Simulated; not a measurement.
# CO on a Zn(100) slab cut from the P6_3/mmc phase: a probe moved over the surface at fixed height

A grid of calculations on CO on a Zn(100) slab cut from the P6_3/mmc phase (12 atoms of substrate and one adsorbate in a 2 × 1 cell), to see where the energy is lowest and how it rises around there.

Program: an electronic-structure code. Level of theory: DFT PBE+D3(BJ), scalar-relativistic, plane waves, PAW. These are calculated values, not measurements.

5 further runs of the same task are left out: 5 set aside as unsound or not needed.

## Step 1: The starting structure

It takes space group P6_3/mmc (No. 194, hexagonal). The conventional cell has a = 2.618 Å, b = 2.618 Å, c = 4.804 Å, α = 90.00°, β = 90.00°, γ = 120.00°. Zn (site symmetry -6m2) is surrounded by 12 Zn at 2.62 to 2.84 Å.

Coordinates:

```
CELL_PARAMETERS angstrom
2.61775 0.00000 0.00000
-1.30888 2.26704 0.00000
0.00000 0.00000 4.80358
ATOMIC_POSITIONS crystal
Zn 0.33333 0.66667 0.25000
Zn 0.66667 0.33333 0.75000
```

It is the result of an earlier relaxation at this level (volume 14.25 Å³/atom; gap on the mesh: none (metal)).

## Step 2: The grid

Atoms count from 1 in the order of the input.

CO (O end down) is moved over the surface cell at a fixed height above a rigid substrate; the origin of the map has the adsorbate above Zn11; the height is held at 3.60 Å.

- position of O13 along the first surface vector, from above Zn11: 6 values from 0.000 to 0.833, periodic
- position of O13 along the second surface vector, from above Zn11: 10 values from 0.0 to 0.9, periodic

Nothing else is relaxed. Points are written as (first, second).

The two vectors of the plane (Å): (2.618, 0.000, 0.000); (0.000, 4.804, 0.000).

Below, 8 of the grid's runs; all are launched alike.

## Step 3: Point (0/6, 1/10) of the map's two axes

A dipole layer in the vacuum cancels the field that periodic copies would set up if the slab's two faces differ.

input.yaml reads:

```yaml
crystal:
  lattice:
    - [5.2355063994, 0.0, 0.0]
    - [0.0, 4.8035765005, 0.0]
    - [0.0, 0.0, 24.1411144134]
  atoms:
    - { symbol: Zn, position: [0.0, 0.75, 0.1656924337] }
    - { symbol: Zn, position: [0.5, 0.75, 0.1656924337] }
    - { symbol: Zn, position: [0.25, 0.25, 0.196995059] }
    - { symbol: Zn, position: [0.75, 0.25, 0.196995059] }
    - { symbol: Zn, position: [0.25, 0.75, 0.2596003094] }
    - { symbol: Zn, position: [0.75, 0.75, 0.2596003094] }
    - { symbol: Zn, position: [0.0, 0.25, 0.2927454107] }
    - { symbol: Zn, position: [0.5, 0.25, 0.2927454107] }
    - { symbol: Zn, position: [0.0, 0.75, 0.3817525344] }
    - { symbol: Zn, position: [0.5, 0.75, 0.3817525344] }
    - { symbol: Zn, position: [0.25, 0.25, 0.3890091506] }
    - { symbol: Zn, position: [0.75, 0.25, 0.3890091506] }
    - { symbol: O, position: [0.25, 0.35, 0.538132341] }
    - { symbol: C, position: [0.25, 0.35, 0.5857689157] }
basis:
  ecutwfc: 420
kpoints:
  mp_grid: { grid: [5, 6, 1] }
hamiltonian:
  xc: pbe
  dispersion: d3bj
scf:
  occupations: { method: gaussian, width: 0.1 }
output:
  forces: true
  eigenvalues: true
efield:
  axis: 3
  dipole_correction: true
  ramp_width: 0.04
```

Started as:

```sh
> dft run input.yaml --threads 4 --pin off --max-ram 12288MiB --backend cpu --events-out ev --progress --plain --runs-dir out
```

What it wrote (excerpt; [...] marks lines left out):

```text
Warning: RAYON_NUM_THREADS=4 ignored (pool sized by the plan → 4); use --threads N
[...]
Pseudopotentials: kind: paw
Pseudopotential: Zn, paw, valence charge 12, recommended cutoff 420 eV (normal), Zn.paw
Pseudopotential: O, paw, valence charge 6, recommended cutoff 420 eV (normal), O.paw
Pseudopotential: C, paw, valence charge 4, recommended cutoff 420 eV (normal), C.paw
Functional definition: PBE
[...]
Crystal: 14 atoms, lattice volume = 607.129 Å³
Basis set: ecut = 420 eV, 11833 PW (Γ), exchange–correlation on 72×72×324 points (8 copies of the dense FFT grid, shifted against one another)
Bands: 93, of which v1, the nominal top of the filled ones, is band 77 counted from 1 (76 counted from 0)
Symmetry: 2 space group operations
Space group: Pm (ITA 6), of the structure as read, at distance tolerance 8.5e-5 Å
k-points: 12 of 30 (time reversal used)
[...]
SCF iter   1: F=—  HF=-40646.329563 eV  |F-HF|=—  |Δ(HF+E_count)|=         —  Δρ=3.54e-3  dr2=3.96e-1  ethr=1.77e-3  p=-0.120 e·Å  D=-3.57e-2 V/Å  ΔV_dip=0.86 eV  dr2_dipole=1.34e-1  V_vac-E_F(+/−)=4.95/4.08 eV  ⟨swp⟩=13.6  Hψ=7016  notcnv=0  defer=12
[...]
SCF iter  10: F=-40646.293103 eV  HF=-40646.293103 eV  |F-HF|=1.58e-8  |Δ(HF+E_count)|=   2.65e-8  Δρ=2.10e-6  dr2=3.44e-8  ethr=6.49e-11  p=-0.013 e·Å  D=-3.77e-3 V/Å  ΔV_dip=0.09 eV  dr2_dipole=8.07e-9  V_vac-E_F(+/−)=4.33/4.23 eV  ⟨swp⟩=17.7  Hψ=6469  notcnv=0
[...]
SCF converged after 10 iterations
Free energy (F): -40646.293103 eV
[...]
E sigma→0 (E₀):  -40646.283650 eV
Entropy (-TS):   -0.018906 eV (-1.350 meV/atom)
Fermi energy:    0.682864 eV
Dipole field:    D = -0.003699 V/Å  (p = -0.012412 e·Å, saw-weighted, corrected)
Work function:   Φ+ = 4.3254 eV   Φ− = 4.2360 eV
Levels:          The Fermi level and band energies are counted from a zero that moves with the ramp; work functions are not
[...]
--- Forces (eV/Å), atoms counted from 1 ---
  atom   1  Zn    -0.00343521     0.00157561    -0.04974333
  atom   2  Zn     0.00343521     0.00157561    -0.04974333
  atom   3  Zn     0.00000000     0.00023693    -0.59381361
  atom   4  Zn     0.00000000    -0.00227570    -0.59883992
  atom   5  Zn     0.00000000     0.00121025     0.96898096
  atom   6  Zn     0.00000000    -0.00005049     0.97248641
  atom   7  Zn    -0.00170459    -0.00134597    -0.13024605
  atom   8  Zn     0.00170459    -0.00134597    -0.13024605
[...]
--- Band table (eV; the first three rows and the last of 12) ---
[...]
```

It took 21 s on 4 threads of Arm Neoverse V2, shared host; peak memory 1.5 GiB.

This gives work function 4.33 eV (top face), 4.24 eV (bottom face); dipole along +c -0.012 e·Å per cell.

## Step 4: The run at (1/6, 0/10) of the map's two axes

input.yaml: that of step 3 with these lines changed.

```diff
@@ -18,4 +18,4 @@
     - { symbol: Zn, position: [0.75, 0.25, 0.3890091506] }
-    - { symbol: O, position: [0.25, 0.35, 0.538132341] }
-    - { symbol: C, position: [0.25, 0.35, 0.5857689157] }
+    - { symbol: O, position: [0.3333333333, 0.25, 0.538132341] }
+    - { symbol: C, position: [0.3333333333, 0.25, 0.5857689157] }
 basis:
```

Started as:

```sh
> dft run input.yaml --threads 4 --pin off --max-ram 12288MiB --backend cpu --events-out ev --progress --plain --runs-dir out
```

What it wrote (excerpt; [...] marks lines left out):

```text
Warning: RAYON_NUM_THREADS=4 ignored (pool sized by the plan → 4); use --threads N
[...]
Pseudopotentials: kind: paw
Pseudopotential: Zn, paw, valence charge 12, recommended cutoff 420 eV (normal), Zn.paw
Pseudopotential: O, paw, valence charge 6, recommended cutoff 420 eV (normal), O.paw
Pseudopotential: C, paw, valence charge 4, recommended cutoff 420 eV (normal), C.paw
Functional definition: PBE
[...]
Crystal: 14 atoms, lattice volume = 607.129 Å³
Basis set: ecut = 420 eV, 11833 PW (Γ), exchange–correlation on 72×72×324 points (8 copies of the dense FFT grid, shifted against one another)
Bands: 93, of which v1, the nominal top of the filled ones, is band 77 counted from 1 (76 counted from 0)
Symmetry: 2 space group operations
Space group: Pm (ITA 6), of the structure as read, at distance tolerance 8.5e-5 Å
k-points: 12 of 30 (time reversal used)
[...]
SCF converged after 10 iterations
Free energy (F): -40646.292564 eV
[...]
E sigma→0 (E₀):  -40646.283132 eV
Entropy (-TS):   -0.018866 eV (-1.348 meV/atom)
Fermi energy:    0.684912 eV
Dipole field:    D = -0.003480 V/Å  (p = -0.011675 e·Å, saw-weighted, corrected)
Work function:   Φ+ = 4.3203 eV   Φ− = 4.2363 eV
Levels:          The Fermi level and band energies are counted from a zero that moves with the ramp; work functions are not
[...]
--- Forces (eV/Å), atoms counted from 1 ---
  atom   1  Zn    -0.00324784     0.00000000    -0.04953368
  atom   2  Zn     0.00330019     0.00000000    -0.05004614
  atom   3  Zn     0.00141207     0.00000000    -0.59390166
  atom   4  Zn    -0.00145697     0.00000000    -0.59878417
  atom   5  Zn    -0.00036342     0.00000000     0.96950530
  atom   6  Zn     0.00049837     0.00000000     0.97276904
  atom   7  Zn    -0.00145529     0.00000000    -0.13332735
  atom   8  Zn     0.00150215     0.00000000    -0.12742000
[...]
--- Band table (eV; the first three rows and the last of 12) ---
[...]
```

Run time: 21 s. Hardware: 4 threads of Arm Neoverse V2, shared host; peak memory 1.5 GiB.

Read from this run: work function 4.32 eV (top face), 4.24 eV (bottom face); dipole along +c -0.012 e·Å per cell.

## Step 5: Point (0/6, 3/10) of the map's two axes

input.yaml: that of step 4 with these lines changed.

```diff
@@ -18,4 +18,4 @@
     - { symbol: Zn, position: [0.75, 0.25, 0.3890091506] }
-    - { symbol: O, position: [0.3333333333, 0.25, 0.538132341] }
-    - { symbol: C, position: [0.3333333333, 0.25, 0.5857689157] }
+    - { symbol: O, position: [0.25, 0.55, 0.538132341] }
+    - { symbol: C, position: [0.25, 0.55, 0.5857689157] }
 basis:
```

Started as:

```sh
> dft run input.yaml --threads 4 --pin off --max-ram 12288MiB --backend cpu --events-out ev --progress --plain --runs-dir out
```

What it wrote (excerpt; [...] marks lines left out):

```text
Warning: RAYON_NUM_THREADS=4 ignored (pool sized by the plan → 4); use --threads N
[...]
Pseudopotentials: kind: paw
Pseudopotential: Zn, paw, valence charge 12, recommended cutoff 420 eV (normal), Zn.paw
Pseudopotential: O, paw, valence charge 6, recommended cutoff 420 eV (normal), O.paw
Pseudopotential: C, paw, valence charge 4, recommended cutoff 420 eV (normal), C.paw
Functional definition: PBE
[...]
Crystal: 14 atoms, lattice volume = 607.129 Å³
Basis set: ecut = 420 eV, 11833 PW (Γ), exchange–correlation on 72×72×324 points (8 copies of the dense FFT grid, shifted against one another)
Bands: 93, of which v1, the nominal top of the filled ones, is band 77 counted from 1 (76 counted from 0)
Symmetry: 2 space group operations
Space group: Pm (ITA 6), of the structure as read, at distance tolerance 8.5e-5 Å
k-points: 12 of 30 (time reversal used)
[...]
SCF converged after 10 iterations
Free energy (F): -40646.295134 eV
[...]
E sigma→0 (E₀):  -40646.285527 eV
Entropy (-TS):   -0.019213 eV (-1.372 meV/atom)
Fermi energy:    0.670001 eV
Dipole field:    D = -0.005184 V/Å  (p = -0.017393 e·Å, saw-weighted, corrected)
Work function:   Φ+ = 4.3583 eV   Φ− = 4.2331 eV
Levels:          The Fermi level and band energies are counted from a zero that moves with the ramp; work functions are not
[...]
--- Forces (eV/Å), atoms counted from 1 ---
  atom   1  Zn    -0.00144589     0.00258332    -0.04913131
  atom   2  Zn     0.00144589     0.00258332    -0.04913131
  atom   3  Zn     0.00000000     0.00029167    -0.59490539
  atom   4  Zn     0.00000000    -0.00363706    -0.59664646
  atom   5  Zn     0.00000000     0.00188797     0.96695989
  atom   6  Zn     0.00000000    -0.00012550     0.96910126
  atom   7  Zn    -0.00168360    -0.00213407    -0.13005783
  atom   8  Zn     0.00168360    -0.00213407    -0.13005783
[...]
--- Band table (eV; the first three rows and the last of 12) ---
[...]
```

Wall time 21 s (4 threads of Arm Neoverse V2, shared host); peak memory 1.5 GiB.

From the log: work function 4.36 eV (top face), 4.23 eV (bottom face); dipole along +c -0.017 e·Å per cell.

## Step 6: The run at (1/6, 2/10) of the map's two axes

input.yaml: that of step 5 with these lines changed.

```diff
@@ -18,4 +18,4 @@
     - { symbol: Zn, position: [0.75, 0.25, 0.3890091506] }
-    - { symbol: O, position: [0.25, 0.55, 0.538132341] }
-    - { symbol: C, position: [0.25, 0.55, 0.5857689157] }
+    - { symbol: O, position: [0.3333333333, 0.45, 0.538132341] }
+    - { symbol: C, position: [0.3333333333, 0.45, 0.5857689157] }
 basis:
```

Started as:

```sh
> dft run input.yaml --threads 4 --pin off --max-ram 12288MiB --backend cpu --events-out ev --progress --plain --runs-dir out
```

What it wrote (excerpt; [...] marks lines left out):

```text
[...]
SCF converged after 10 iterations
Free energy (F): -40646.293981 eV
[...]
E sigma→0 (E₀):  -40646.284444 eV
Entropy (-TS):   -0.019073 eV (-1.362 meV/atom)
Fermi energy:    0.676043 eV
Dipole field:    D = -0.004474 V/Å  (p = -0.015010 e·Å, saw-weighted, corrected)
Work function:   Φ+ = 4.3428 eV   Φ− = 4.2348 eV
Levels:          The Fermi level and band energies are counted from a zero that moves with the ramp; work functions are not
[...]
--- Forces (eV/Å), atoms counted from 1 ---
  atom   1  Zn    -0.00217826     0.00316955    -0.04944569
  atom   2  Zn     0.00221566     0.00196020    -0.04948027
  atom   3  Zn     0.00062291     0.00006670    -0.59451282
  atom   4  Zn    -0.00067451    -0.00339763    -0.59753502
  atom   5  Zn    -0.00041866     0.00178694     0.96820928
  atom   6  Zn     0.00052162     0.00002733     0.97069205
  atom   7  Zn    -0.00147227    -0.00259104    -0.13193436
  atom   8  Zn     0.00146429    -0.00175277    -0.12846177
[...]
--- Band table (eV; the first three rows and the last of 16) ---
[...]
```

Wall time 28 s (4 threads of Arm Neoverse V2, shared host); peak memory 1.7 GiB.

From the log: work function 4.34 eV (top face), 4.23 eV (bottom face); dipole along +c -0.015 e·Å per cell.

[end of part 1 of 2]
